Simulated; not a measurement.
# ScCuO2: optics and band edges, part 2 of 4

Aim: levels on a fine mesh, and what follows from them: optical spectra of independent particles, band edges or the Fermi surface. Runs: cell and atoms relaxed (PAW); reference run (PAW); unstrained (PAW); zone-centre phonons (PAW); cell relaxed at -2 GPa (PAW); under -2 GPa (PAW); zone-centre phonons under -2 GPa (PAW); cell relaxed at 2 GPa (PAW); under 2 GPa (PAW).

DFT r²SCAN. Earlier steps stand in the parts before.

### Step 5. Reference run, band extrema, PAW

input.yaml reads:

```yaml
crystal:
  lattice:
    - [1.60790809576, 0.92832617192, 5.67694771267]
    - [-1.60790809576, 0.92832617192, 5.67694771267]
    - [0.0, -1.85665234384, 5.67694771267]
  atoms:
    - { symbol: Sc, position: [0.5, 0.5, 0.5] }
    - { symbol: Cu, position: [0.0, 0.0, 0.0] }
    - { symbol: O, position: [0.106958100523, 0.106958100523, 0.106958100523] }
    - { symbol: O, position: [0.893041899477, 0.893041899477, 0.893041899477] }
kpoints:
  mp_grid: { grid: [8, 8, 8] }
scf:
  occupations: { method: fixed }
hamiltonian:
  xc: r2scan
  pseudopotentials: { kind: paw }
output:
  eigenstates:
    kpoints:
      - [0.0, 0.0, -0.5]
      - [0.001279533, -0.001279533, -0.5]
      - [0.002559065, -0.002559065, -0.5]
      - [0.00511813, -0.00511813, -0.5]
      - [0.000738738, 0.000738738, -0.501477477]
      - [0.001477477, 0.001477477, -0.502954954]
      - [0.002954954, 0.002954954, -0.505909908]
      - [0.004517571, 0.004517571, -0.495482429]
      - [0.009035143, 0.009035143, -0.490964857]
      - [0.018070286, 0.018070286, -0.481929714]
      - [0.001427133, -0.000382399, -0.501044734]
      - [0.002854266, -0.000764798, -0.502089468]
      - [0.005708533, -0.001529597, -0.504178936]
      - [0.004099172, 0.002289639, -0.496805595]
      - [0.008198343, 0.004579278, -0.493611189]
      - [0.016396686, 0.009158557, -0.487222378]
      - [0.003716772, 0.003716772, -0.497850329]
      - [0.007433545, 0.007433545, -0.495700657]
      - [0.01486709, 0.01486709, -0.491401314]
      - [0.00377347, 0.002295993, -0.498244801]
      - [0.007546941, 0.004591987, -0.496489601]
      - [0.015093882, 0.009183974, -0.492979203]
      - [0.0, 0.0, 0.0]
      - [0.001279533, -0.001279533, 0.0]
      - [0.002559065, -0.002559065, 0.0]
      - [0.00511813, -0.00511813, 0.0]
      - [0.000738738, 0.000738738, -0.001477477]
      - [0.001477477, 0.001477477, -0.002954954]
      - [0.002954954, 0.002954954, -0.005909908]
      - [0.004517571, 0.004517571, 0.004517571]
      - [0.009035143, 0.009035143, 0.009035143]
      - [0.018070286, 0.018070286, 0.018070286]
      - [0.001427133, -0.000382399, -0.001044734]
      - [0.002854266, -0.000764798, -0.002089468]
      - [0.005708533, -0.001529597, -0.004178936]
      - [0.004099172, 0.002289639, 0.003194405]
      - [0.008198343, 0.004579278, 0.006388811]
      - [0.016396686, 0.009158557, 0.012777622]
      - [0.003716772, 0.003716772, 0.002149671]
      - [0.007433545, 0.007433545, 0.004299343]
      - [0.01486709, 0.01486709, 0.008598686]
      - [0.00377347, 0.002295993, 0.001755199]
      - [0.007546941, 0.004591987, 0.003510399]
      - [0.015093882, 0.009183974, 0.007020797]
      - [0.0, 0.0, -0.5]
      - [0.001279533, -0.001279533, -0.5]
      - [0.002559065, -0.002559065, -0.5]
      - [0.00511813, -0.00511813, -0.5]
      - [0.000738738, 0.000738738, -0.501477477]
      - [0.001477477, 0.001477477, -0.502954954]
      - [0.002954954, 0.002954954, -0.505909908]
      - [0.004517571, 0.004517571, -0.495482429]
      - [0.009035143, 0.009035143, -0.490964857]
      - [0.018070286, 0.018070286, -0.481929714]
      - [0.001427133, -0.000382399, -0.501044734]
      - [0.002854266, -0.000764798, -0.502089468]
      - [0.005708533, -0.001529597, -0.504178936]
      - [0.004099172, 0.002289639, -0.496805595]
      - [0.008198343, 0.004579278, -0.493611189]
      - [0.016396686, 0.009158557, -0.487222378]
      - [0.003716772, 0.003716772, -0.497850329]
      - [0.007433545, 0.007433545, -0.495700657]
      - [0.01486709, 0.01486709, -0.491401314]
      - [0.00377347, 0.002295993, -0.498244801]
      - [0.007546941, 0.004591987, -0.496489601]
      - [0.015093882, 0.009183974, -0.492979203]
      - [-0.5, -0.5, -0.5]
      - [-0.498720467, -0.501279533, -0.5]
      - [-0.497440935, -0.502559065, -0.5]
      - [-0.49488187, -0.50511813, -0.5]
      - [-0.499261262, -0.499261262, -0.501477477]
      - [-0.498522523, -0.498522523, -0.502954954]
      - [-0.497045046, -0.497045046, -0.505909908]
      - [-0.495482429, -0.495482429, -0.495482429]
      - [-0.490964857, -0.490964857, -0.490964857]
      - [-0.481929714, -0.481929714, -0.481929714]
      - [-0.498572867, -0.500382399, -0.501044734]
      - [-0.497145734, -0.500764798, -0.502089468]
      - [-0.494291467, -0.501529597, -0.504178936]
      - [-0.495900828, -0.497710361, -0.496805595]
      - [-0.491801657, -0.495420722, -0.493611189]
      - [-0.483603314, -0.490841443, -0.487222378]
      - [-0.496283228, -0.496283228, -0.497850329]
      - [-0.492566455, -0.492566455, -0.495700657]
      - [-0.48513291, -0.48513291, -0.491401314]
      - [-0.49622653, -0.497704007, -0.498244801]
      - [-0.492453059, -0.495408013, -0.496489601]
      - [-0.484906118, -0.490816026, -0.492979203]
    de_dk: true
    e_range: [-3, 5.465634962557]
checkpoint:
  read: ck
```

On the command line:

```sh
dft run input.yaml --threads 1 --pin off --max-ram 3072MiB --backend cpu --events-out ev --progress --plain --runs-dir out
```

Log:

```text
basis.fft_grid_basis auto: the FFT boxes are laid along the combinations [[1, 0, -1], [0, 1, -1], [0, 0, 1]] of the cell's own vectors, 3.216, 3.216 and 5.973 Å long. The dense box has 24×24×45 points. Along the cell's own vectors, as sized, it would have 45×45×45, 3.52 times as many. Of the 12 symmetry operations that the crystal satisfies within crystal.symmetry.tolerance (time reversal apart; of a slab, those that keep its plane) the dense box along the cell's own vectors carries 12, and the one as laid loses 8 of those. basis.fft_grid_basis: typed keeps the cell's own vectors: state it where this run's energies or levels are differenced outside the engine with another run's, or held beside a run that keeps those vectors.
Engine: dft
Pseudopotentials: kind: paw
Pseudopotential: Sc, paw, valence charge 11, recommended cutoff 500 eV (meta_gga), Sc.paw
Pseudopotential: Cu, paw, valence charge 19, recommended cutoff 500 eV (meta_gga), Cu.paw
Pseudopotential: O, paw, valence charge 6, recommended cutoff 500 eV (meta_gga), O.paw
Functional definition: r2SCAN
  parameter k0 = 0.174
  parameter k1 = 0.065
  parameter a1 = 4.9479
  exchange = r2scan_x(k0 = k0, k1 = k1, a1 = a1)
  correlation = r2scan_c
Crystal: 4 atoms, lattice volume = 50.843 Å³
Basis set: ecut = 500 eV, 1275 PW (Γ), FFT grids on a1−a3, a2−a3, a3, exchange–correlation on 96×96×180 points (64 copies of the dense FFT grid, shifted against one another)
Bands: 26, of which v1, the nominal top of the filled ones, is band 21 counted from 1 (20 counted from 0)
Symmetry: 12 space group operations
Space group: R-3m (ITA 166), of the structure as read, at distance tolerance 3.7e-5 Å
k-points: 65 of 512
Non-local potential: Sc, projectors of the file, l = 0: 3, l = 1: 2, l = 2: 3, l = 3: 1
Non-local potential: Cu, projectors of the file, l = 0: 3, l = 1: 2, l = 2: 3, l = 3: 1
Non-local potential: O, projectors of the file, l = 0: 2, l = 1: 2, l = 2: 1
PAW form: soft (Blöchl's): semilocal exchange-correlation on the pseudo side does not see the compensation charge
PAW frozen core: Sc, regenerated for the run's functional (the file was generated under x = pbe(κ = 0.804, μ = 0.2195149727645171), c = pbe(β = 0.06672455060314922))
PAW frozen core: Cu, regenerated for the run's functional (the file was generated under x = pbe(κ = 0.804, μ = 0.2195149727645171), c = pbe(β = 0.06672455060314922))
PAW frozen core: O, regenerated for the run's functional (the file was generated under x = pbe(κ = 0.804, μ = 0.2195149727645171), c = pbe(β = 0.06672455060314922))
PAW one-centre angular grid: Sc, 590 points (default); XC on 160 Gauss nodes
PAW one-centre angular grid: Cu, 590 points (default); XC on 160 Gauss nodes
PAW one-centre angular grid: O, 302 points (default); XC on 160 Gauss nodes
Initial density: read from a saved state, or passed on in memory by an earlier SCF of this step, an earlier step, the calling program or the single point that the run made first
Stability of the state it starts from, as read at its close in the unpolarized treatment: not read negative (Ritz values of 1 − χ₀K, real part plus size of imaginary part, from 0.92 to 0.96, by its mixing steps under the symmetry group of the SCF that read it)
Initial wavefunctions: pseudopotential atomic-orbital guess
Functional: x = r2scan, c = r2scan; τ floored in thin density (d = 2e-4 eV/Å³)
iter 1 solved again at ethr=4.72e-8 eV; its pass at ethr=3.10e-3 eV (dr2=1.98e-5 eV) is discarded
SCF iter   1: F=—  HF=-9914.180444 eV  |F-HF|=—  |Δ(HF+E_count)|=         —  Δρ=6.16e-7  dr2=1.47e-10  dr2_τ=1.36e-11  ethr=4.72e-8  ⟨swp⟩=3.0  Hψ=9996  notcnv=0  defer=115
eigensolver tolerance schedule: the retry pair's looser diagonalisation over-reported the residual by 135101.29 of it (diagonalisation noise at an unbounded share of the residual, at the tolerance the schedule requests for it); recorded, not acted on — ethr = c·dr2/N_el stays at c = 1.0e-1
preconditioner: auto → none  [insulator: Δε(μ)=2.466 eV  Ē_g=14.214 eV  n_scr=16 (ndim 8)  ℏωp=29.5 eV  f_vac=0.018  ε∞_Penn≈5.3]
SCF iter   2: F=—  HF=-9914.180446 eV  |F-HF|=—  |Δ(HF+E_count)|=   2.75e-6  Δρ=1.08e-6  dr2=4.98e-10  dr2_τ=4.10e-11  ethr=1.00e-12  ⟨swp⟩=3.0  Hψ=3993  notcnv=0  defer=85
SCF iter   3: F=—  HF=-9914.180446 eV  |F-HF|=—  |Δ(HF+E_count)|=  1.02e-10  Δρ=3.61e-7  dr2=5.44e-11  dr2_τ=6.52e-12  ethr=1.00e-12  ⟨swp⟩=2.0  Hψ=2248  notcnv=0  defer=85
SCF iter   4: F=—  HF=-9914.180446 eV  |F-HF|=—  |Δ(HF+E_count)|=  1.82e-12  Δρ=2.70e-7  dr2=2.91e-11  dr2_τ=2.39e-12  ethr=1.00e-12  ⟨swp⟩=1.0  Hψ=1625  notcnv=0  defer=85
SCF iter   5: F=-9914.180446 eV  HF=-9914.180446 eV  |F-HF|=5.46e-12  |Δ(HF+E_count)|=  9.09e-12  Δρ=1.57e-7  dr2=9.79e-12  dr2_τ=8.59e-13  ethr=1.00e-12  ⟨swp⟩=5.3  Hψ=5047  notcnv=0
SCF 1 converged in 5 iterations: F = -9914.180446 eV  dr2 = 9.79e-12
NSCF: frozen V_eff on 88 k-points
SCF converged after 5 iterations
Free energy (F): -9914.180446 eV
Harris-Foulkes:  -9914.180446 eV  (|F-HF|=5.46e-12)
Internal energy: -9914.180446 eV  (E = F + TS)
E sigma→0 (E₀):  -9914.180446 eV
Fermi energy:    9.421672 eV
--- Per-component energies (eV) ---
  E_band       = -673.057451
  E_kinetic    = 916.374520
  E_local      = -6607.514713  (includes V_loc(G=0)·N_el)
  E_nonlocal   = 572.937886
  E_hartree    = 2791.893432
  E_xc         = -331.904853
  E_vxc        = -478.920031  (∫ρ·V_xc dr)
  E_paw        = -2964.935907  (= ΣΔE_a)
  E_vpaw       = -691.462344  (= ΣTr[D̂ρ^β])
  E_aug_tail   = 0.002090  (compensation charges beyond the density's cutoff)
  E_vtau       = 31.738427  (kinetic-family band-sum trace: ∫τ·v_τ [+ j·A + Jᵃ·Aᵃ] dr)
  E_ewald      = -4290.429419
  E_core_change = -0.603482  (= ΣΔE_core)
  E_smearing   = -0.000000  (= −TS)
  E_closure    = 0.000000  (closes the sum)
  Σ components = -9914.180446   (vs F -9914.180446, Δ=0.00e0)
--- Band table (eV; the first three rows and the last of 65) ---
  k-point 0: bands = ["-105.6223", "-61.6322", "-61.3845", "-61.3845", "-41.4246", "-19.2503", "-18.8610", "-18.8610", "-10.5079", "-9.2179", "2.5652", "4.6583", "4.6583", "6.0174", "6.5908", "7.0014", "7.0014", "8.0158", "8.0158", "8.3907", "8.3907", "12.2581", "13.0996", "13.0996", "14.0052", "16.2683"]
  k-point 1: bands = ["-105.6222", "-61.6321", "-61.3851", "-61.3847", "-41.4155", "-19.2242", "-18.9623", "-18.8767", "-10.3543", "-9.2915", "2.7448", "4.4286", "4.7484", "6.1097", "6.2814", "6.8050", "7.1703", "7.9962", "8.0819", "8.4248", "8.4430", "12.4688", "13.0605", "13.3130", "13.9826", "15.7080"]
  k-point 2: bands = ["-105.6222", "-61.6320", "-61.3865", "-61.3851", "-41.3937", "-19.2127", "-19.1425", "-18.9142", "-10.0037", "-9.4545", "3.1914", "4.1731", "4.9741", "5.2697", "6.3151", "6.3821", "7.5195", "8.1027", "8.2334", "8.5527", "8.5693", "12.7637", "13.1213", "13.7646", "13.8621", "15.4290"]
  k-point 64: bands = ["-105.6223", "-61.6322", "-61.3845", "-61.3845", "-41.4246", "-19.2530", "-18.8611", "-18.8611", "-10.3345", "-9.4374", "3.8254", "4.2956", "4.9035", "4.9035", "6.2630", "6.2630", "6.6646", "8.0201", "8.0201", "9.0231", "9.0231", "13.0709", "13.0709", "13.5826", "13.7250", "15.8493"]
```

Run time: 42 s. Hardware: 1 thread of AMD EPYC, shared host; peak memory 0.49 GiB.

Band extrema and masses (electron masses, negative for holes; branches count from the edge; one valley's masses where the edge lies off the axes):

```csv
side,k,valleys,level (eV),direction,branch,mass
conduction,L,3,2.466,100,1,0.974
conduction,L,3,2.466,010,1,0.478
conduction,L,3,2.466,001,1,0.797
conduction,L,3,2.466,110,1,0.641
conduction,L,3,2.466,111,1,1.362
conduction,Γ,1,2.836,100,1,1.389
conduction,Γ,1,2.836,010,1,1.389
conduction,Γ,1,2.836,001,1,0.383
conduction,Γ,1,2.836,110,1,1.389
conduction,Γ,1,2.836,111,1,0.741
valence,L,3,0.000,100,1,-102.775
valence,L,3,-0.647,100,2,-2.882
valence,L,3,-0.720,100,3,22.163
valence,L,3,0.000,010,1,-0.403
valence,L,3,-0.647,010,2,-7.353
valence,L,3,-0.720,010,3,-5.147
valence,L,3,0.000,001,1,-1.601
valence,L,3,-0.647,001,2,-2.235
valence,L,3,-0.720,001,3,-3.708
valence,L,3,0.000,110,1,-0.802
valence,L,3,-0.647,110,2,-4.141
valence,L,3,-0.720,110,3,-13.403
valence,L,3,0.000,111,1,-1.802
valence,L,3,-0.647,111,2,-7.669
valence,L,3,-0.720,111,3,-3.741
valence,T,1,-0.399,100,1,-4.254
valence,T,1,-0.399,100,2,-1.891
valence,T,1,-1.402,100,3,4.808
valence,T,1,-0.399,010,1,-4.254
valence,T,1,-0.399,010,2,-1.891
valence,T,1,-1.402,010,3,4.808
valence,T,1,-0.399,001,1,-0.938
valence,T,1,-0.399,001,2,-0.938
valence,T,1,-1.402,001,3,-109.601
valence,T,1,-0.399,110,1,-4.254
valence,T,1,-0.399,110,2,-1.891
valence,T,1,-1.402,110,3,4.808
valence,T,1,-0.399,111,1,-1.857
valence,T,1,-0.399,111,2,-1.467
valence,T,1,-1.402,111,3,7.331
```

### Step 6. Unstrained, PAW

input.yaml reads:

```yaml
crystal:
  lattice:
    - [1.60790809576, 0.92832617192, 5.67694771267]
    - [-1.60790809576, 0.92832617192, 5.67694771267]
    - [0.0, -1.85665234384, 5.67694771267]
  atoms:
    - { symbol: Sc, position: [0.5, 0.5, 0.5] }
    - { symbol: Cu, position: [0.0, 0.0, 0.0] }
    - { symbol: O, position: [0.106958100523, 0.106958100523, 0.106958100523] }
    - { symbol: O, position: [0.893041899477, 0.893041899477, 0.893041899477] }
kpoints:
  mp_grid: { grid: [8, 8, 8] }
scf:
  occupations: { method: fixed }
  convergence: { dr2_threshold: 1.0e-10 }
hamiltonian:
  xc: r2scan
  pseudopotentials: { kind: paw }
output:
  forces: true
  stress: true
  eigenstates:
    kpoints:
      - [0.0, 0.0, 0.0]
      - [0.0, 0.0, 0.5]
      - [0.0, 0.5, 0.0]
      - [0.5, 0.0, 0.0]
      - [0.5, 0.5, 0.5]
      - [-0.5, 0.0, -0.5]
      - [-0.5, -0.5, 0.0]
      - [0.0, -0.5, -0.5]
  eigenvalues: true
```

On the command line:

```sh
dft run input.yaml --threads 1 --pin off --max-ram 3072MiB --backend cpu --events-out ev --progress --plain --runs-dir out
```

Log (excerpt; [...] marks lines left out):

```text
[...]
[... 5 set-up lines as earlier in the session ...]
[...]
Crystal: 4 atoms, lattice volume = 50.843 Å³
[...]
  atom   2  Cu    -0.00000000     0.00000000     0.00000000
  atom   3  O      0.00000000    -0.00000000     0.00026571
  atom   4  O      0.00000000     0.00000000    -0.00026571
[...]
--- Stress (GPa, compression-positive) ---
       -0.003166       0.000000       0.000000
        0.000000      -0.003166      -0.000000
        0.000000      -0.000000       0.011983
  P = ⅓ Tr σ = 0.0019 GPa (0.019 kbar)
--- Band table (eV; the first three rows and the last of 65) ---
[... band rows left out ...]
[...]
```

Run time: 45 s. Hardware: 1 thread of AMD EPYC, shared host; peak memory 0.53 GiB.

Gap on the 8×8×8 mesh: 2.4656 eV.

### Step 7. Zone-centre phonons, PAW

input.yaml reads:

```yaml
crystal:
  lattice:
    - [1.60790809576, 0.92832617192, 5.67694771267]
    - [-1.60790809576, 0.92832617192, 5.67694771267]
    - [0.0, -1.85665234384, 5.67694771267]
  atoms:
    - { symbol: Sc, position: [0.5, 0.5, 0.5] }
    - { symbol: Cu, position: [0.0, 0.0, 0.0] }
    - { symbol: O, position: [0.106958100523, 0.106958100523, 0.106958100523] }
    - { symbol: O, position: [0.893041899477, 0.893041899477, 0.893041899477] }
kpoints:
  mp_grid: { grid: [8, 8, 8] }
scf:
  occupations: { method: fixed }
hamiltonian:
  xc: r2scan
  pseudopotentials: { kind: paw }
phonons:
  supercell: [1, 1, 1]
```

On the command line:

```sh
dft run input.yaml --threads 1 --pin off --max-ram 3072MiB --backend cpu --events-out ev --progress --plain --runs-dir out
```

Log (excerpt; [...] marks lines left out):

```text
[...]
[... 5 set-up lines as earlier in the session ...]
[...]
Crystal: 4 atoms, lattice volume = 50.843 Å³
[...]
  largest component of a force at the reference: 2.7e-4 eV/Å
  ASR residual per site (eV/Å²): 1.95e-4 2.84e-5 1.11e-4 1.11e-4
  Γ frequencies (cm⁻¹): 0.00 0.00 0.00 138.08 138.08 343.59 354.41 354.41 391.24 391.24 628.52 700.08
  density of states and harmonic sums: on the 22×22×22 q-mesh, interpolated from the force constants of a 1×1×1 supercell (no non-analytic term)
  largest difference from the sums on the solved wave vectors: F 4.39e-1 eV, S 6.97e-4 and C_V 2.58e-4 eV/K
[...]
```

Wall time 43 min (1 thread of AMD EPYC, shared host); peak memory 2.8 GiB.

### Step 8. Cell relaxed at -2 GPa, PAW

Changes to input.yaml since step 7:

```diff
@@ -17,3 +17,12 @@
   pseudopotentials: { kind: paw }
-phonons:
-  supercell: [1, 1, 1]
+relax:
+  f_tol: 0.002
+  max_steps: 80
+  cell: { p_target: -2 }
+output:
+  forces: true
+  stress: true
+  write_density: true
+  write_potential: true
+  elf: true
+  volumetric_format: npy
```

On the command line:

```sh
dft run input.yaml --threads 1 --pin off --max-ram 3072MiB --backend cpu --events-out ev --progress --plain --runs-dir out
```

Log (excerpt; [...] marks lines left out):

```text
[...]
[... 5 set-up lines as earlier in the session ...]
[...]
Crystal: 4 atoms, lattice volume = 50.843 Å³
[...]
relax step   3: F+E_penalty+E_count = -9914.17538455 eV  Δ(F+E_penalty+E_count) = +1.376e-3 eV  max|allowed force component| = 3.006e-2 eV/Å  Δτ_max = 0.0015 Å  P = -1.959 GPa  Ω = 51.570 Å³  energy of the carried Pulay correction = -4.921e-4 eV  (6 SCF iters, dr2 threshold 4.00e-7 eV, accepted)
[...]
SCF iter   2: F=—  HF=-9914.175258 eV  |F-HF|=—  |Δ(HF+E_count)|=   1.91e-5  Δρ=1.93e-4  dr2=1.16e-5  dr2_τ=4.39e-7  ethr=3.50e-8  ⟨swp⟩=2.1  Hψ=2995  notcnv=0  defer=69
```

(Continued in part 3 of 4.)
